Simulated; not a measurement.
# GeH₂Br+ (quintet): one geometry, many settings

What do other methods and options give for GeH₂Br+ (quintet) at this geometry, and how long do they take?

Method: the settings change from run to run; program: unnamed code, Gaussian basis.

26 further runs of the same task are left out: 13 that didn't finish, 13 set aside as unsound or not needed.

## 1. The system

The geometry is a PBE0/def2-TZVP stationary point (not a proven minimum) of the parent state, kept for this charge and spin. No spin-orbit coupling is included. The filled d shell of Ge, Br may be among the frozen orbitals whatever the setting's name suggests; the logs give the count.

4 atoms, charge 1, spin multiplicity 5.

Atoms are counted from 1 here; the program's logs count them from 0.

Bond lengths: Ge1–Br2 2.790 Å, Ge1–H3 1.574 Å, Ge1–H4 1.646 Å. Angles: Br2–Ge1–H3 155.4°, Br2–Ge1–H4 44.3°, H3–Ge1–H4 111.1°.

Geometry (Å):

```
Ge    0.00000    0.46111    0.62755
Br    0.00000    0.41760   -2.16259
H     0.00001   -0.17265    2.06822
H    -0.00001   -0.70607   -0.53317
```

## 2. NEVPT2(12,8)/cc-pVDZ

File in.yaml:

```yaml
crystal:
  periodic: [false, false, false]
  atoms:
    - {symbol: Ge, position_ang: [-0.000002, 0.461112, 0.627548]}
    - {symbol: Br, position_ang: [-0.000001, 0.417603, -2.162594]}
    - {symbol: H, position_ang: [0.000013, -0.172647, 2.068221]}
    - {symbol: H, position_ang: [-0.000010, -0.706068, -0.533175]}
basis:
  gaussian: {orbitals: cc-pVDZ}
total_charge: 1
magnetization: {spin_polarized: false, initial_magnetization: 4}
correlation: {method: sc_nevpt2, electrons: outside_noble_gas, active_space: {window: {electrons: 12, orbitals: 8}}}
```

The run is started by

```console
$ dft run in.yaml --threads 1 --pin off --events-out ev --progress --plain --max-ram 2393MiB
```

What it wrote:

```text
Functional definition: HF
  name "HF"
  cite "Fock, Z. Phys. 61, 126 (1930) doi:10.1007/BF01340294"
  parent pbe
  exchange = exact_x
  correlation = 0
731 factors; integrals over basis functions are off by at most 1.1e-3 eV
mean field evaluation 1: about -126488.8246 eV, gradient 7.2e0 eV
mean field evaluation 2: about -126488.8288 eV, gradient 7.2e0 eV
mean field evaluation 4: about -126489.4639 eV, gradient 8.6e-1 eV
mean field evaluation 8: about -126489.4880 eV, gradient 3.1e-3 eV
mean field evaluation 16: about -126489.4573 eV, gradient 6.2e-1 eV
mean field evaluation 32: about -126489.4880 eV, gradient 2.9e-2 eV
mean field -126489.48798363 eV, -4648.4029457442 hartree, gradient 4.2e-6 eV, S^2 6.000000; 6 other end points of the search recorded, 0 dependent functions left out
reference -126489.48798363 eV, -4648.4029457442 hartree; 36, 32 occupied and 28, 32 virtual orbitals, 731 factors
state -126489.51553080 eV, -4648.4039580838 hartree
state -126489.51553080 eV, -4648.4039580838 hartree; corrected -126493.64236648 eV, -4648.5556164980 hartree
Total energy: -126493.64236648 eV, -4648.5556164980 hartree
```

It took 6.5 s on 1 thread of Arm Neoverse V2, shared host.

From the report: 70 determinants; active occupations 2.00, 2.00, 2.00, 2.00, 1.00, 1.00, 1.00, 1.00.

## 3. CCSD/cc-pVDZ

Changes to in.yaml since step 2:

```diff
@@ -11,2 +11,3 @@
 magnetization: {spin_polarized: false, initial_magnetization: 4}
-correlation: {method: sc_nevpt2, electrons: outside_noble_gas, active_space: {window: {electrons: 12, orbitals: 8}}}
+hamiltonian: {xc: {name: B3LYP}}
+correlation: {method: ccsd, electrons: outside_noble_gas, diis_vectors: 12}
```

The command is unchanged.

What it wrote:

```text
Functional definition: B3LYP
  name "B3LYP"
  cite "Stephens, Devlin, Chabalowski & Frisch, J. Phys. Chem. 98, 11623 (1994) doi:10.1021/j100096a001"
  cite "Becke, Phys. Rev. A 38, 3098 (1988) doi:10.1103/PhysRevA.38.3098"
  cite "Lee, Yang & Parr, Phys. Rev. B 37, 785 (1988) doi:10.1103/PhysRevB.37.785"
  cite "Vosko, Wilk & Nusair, Can. J. Phys. 58, 1200 (1980) doi:10.1139/p80-159"
  parameter a0 = 0.2
  parameter ax = 0.72
  parameter ac = 0.81
  exchange = (1 - a0 - ax)*slater_x + ax*b88_x + a0*exact_x
  correlation = (1 - ac)*vwn_rpa_c + ac*lyp_c
731 factors; integrals over basis functions are off by at most 1.1e-3 eV
mean field evaluation 1: about -126582.6653 eV, gradient 8.4e0 eV
mean field evaluation 2: about -126582.6784 eV, gradient 8.4e0 eV
mean field evaluation 4: about -126583.0461 eV, gradient 2.1e0 eV
mean field evaluation 8: about -126583.0650 eV, gradient 1.7e-1 eV
mean field evaluation 16: about -126583.0652 eV, gradient 1.2e-4 eV
mean field -126583.06524801 eV, -4651.8418467811 hartree, gradient 2.4e-6 eV, S^2 6.000000; 2 other end points of the search recorded, 0 dependent functions left out
mean field evaluation 32: about -126488.8097 eV, gradient 7.9e0 eV
mean field evaluation 64: about -126489.5235 eV, gradient 9.3e-3 eV
28 core orbitals not correlated: weight in the atoms' cores, before any rotation towards them, 0.999 or more for the frozen orbitals, at most 0.000 for the correlated occupied ones
reference -126488.88309168 eV, -4648.3807163749 hartree; 8, 4 occupied and 28, 32 virtual orbitals, 731 factors
second order -4.63353622 eV of doubles, -0.37700028 eV of singles
cycle   1  -5.54488069 eV  change   -5.3e-1 eV  update   5.6e-2
cycle   2  -5.70620824 eV  change   -1.6e-1 eV  update   1.9e-2
cycle   3  -5.73384989 eV  change   -2.8e-2 eV  update   7.9e-3
cycle   4  -5.73613797 eV  change   -2.3e-3 eV  update   3.6e-3
cycle   5  -5.73647862 eV  change   -3.4e-4 eV  update   1.6e-3
cycle   6  -5.73637301 eV  change    1.1e-4 eV  update   6.0e-4
cycle   7  -5.73644305 eV  change   -7.0e-5 eV  update   2.2e-4
cycle   8  -5.73650091 eV  change   -5.8e-5 eV  update   7.5e-5
cycle   9  -5.73649910 eV  change    1.8e-6 eV  update   2.9e-5
cycle  10  -5.73649793 eV  change    1.2e-6 eV  update   1.1e-5
Total energy: -126494.61958960 eV, -4648.5915287853 hartree
```

Run time: 9 s. Hardware: 1 thread of Arm Neoverse V2, shared host.

From the report: correlation -5.7365 eV; T1 0.025; largest double amplitude 0.05. The orbitals are Kohn-Sham ones, so correlation energy and T1 don't compare with those on Hartree-Fock orbitals.

## 4. HF/6-31G

File in.yaml:

```yaml
crystal:
  periodic: [false, false, false]
  atoms:
    - {symbol: Ge, position_ang: [-0.000002, 0.461112, 0.627548]}
    - {symbol: Br, position_ang: [-0.000001, 0.417603, -2.162594]}
    - {symbol: H, position_ang: [0.000013, -0.172647, 2.068221]}
    - {symbol: H, position_ang: [-0.000010, -0.706068, -0.533175]}
basis:
  gaussian: {orbitals: 6-31G}
total_charge: 1
magnetization: {spin_polarized: true, initial_magnetization: 4}
hamiltonian: {xc: hf}
accuracy: high
output: {orbitals: {seedname: orbitals}}
```

Same command.

What it wrote:

```text
Functional definition: HF
  name "HF"
  cite "Fock, Z. Phys. 61, 126 (1930) doi:10.1007/BF01340294"
  parent pbe
  exchange = exact_x
  correlation = 0
984 factors; integrals over basis functions are off by at most 4.5e-9 eV
mean field evaluation 1: about -126471.0867 eV, gradient 7.5e0 eV
mean field evaluation 2: about -126471.1789 eV, gradient 7.5e0 eV
mean field evaluation 4: about -126471.8694 eV, gradient 1.2e0 eV
mean field evaluation 8: about -126471.8920 eV, gradient 9.6e-2 eV
mean field evaluation 16: about -126471.8924 eV, gradient 2.7e-8 eV
mean field evaluation 32: about -126471.6653 eV, gradient 3.6e-1 eV
mean field evaluation 64: about -126471.6406 eV, gradient 1.1e0 eV
mean field evaluation 96: about -126471.8908 eV, gradient 7.7e-1 eV
mean field -126471.89244913 eV, -4647.7563217777 hartree, gradient 2.7e-8 eV, S^2 6.014703; 3 other end points of the search recorded, 0 dependent functions left out
reference -126471.89244913 eV, -4647.7563217777 hartree; 36, 32 occupied and 26, 30 virtual orbitals, 984 factors
Total energy: -126471.89244913 eV, -4647.7563217777 hartree
```

Run time: 4.5 s. Hardware: 1 thread of Arm Neoverse V2, shared host.

From the report: ⟨S²⟩ of the determinant 6.015 (pure quintet: 6.00).

## 5. All runs side by side

Where basis and cores are those of an earlier UCCSDT(Q)/cc-pVDZ run (-126495.0857 eV), and the state is the same kind, the miss against it is given.

```
                           level         correlated  functions   energy (eV)  from UCCSDT(Q) (meV)   time
            NEVPT2(12,8)/cc-pVDZ  outside noble gas         64  -126493.6424                1443.3  6.5 s
CCSD/cc-pVDZ (on B3LYP orbitals)  outside noble gas         64  -126494.6196                 466.1    9 s
                        HF/6-31G                            62  -126471.8924                        4.5 s
```

## 6. Results

```
quantity                                  value
    runs                                      3
quickest                        HF/6-31G, 4.5 s
 slowest  CCSD/cc-pVDZ (on B3LYP orbitals), 9 s
```

**Reading.** Total energies in different bases, with other cores or another treatment of relativity can't be set against each other. The times lie within a factor of two. Among the correlated runs with a miss given, it spans +466 to +1443 meV. Cores frozen from Kohn-Sham orbitals shift the total energy.
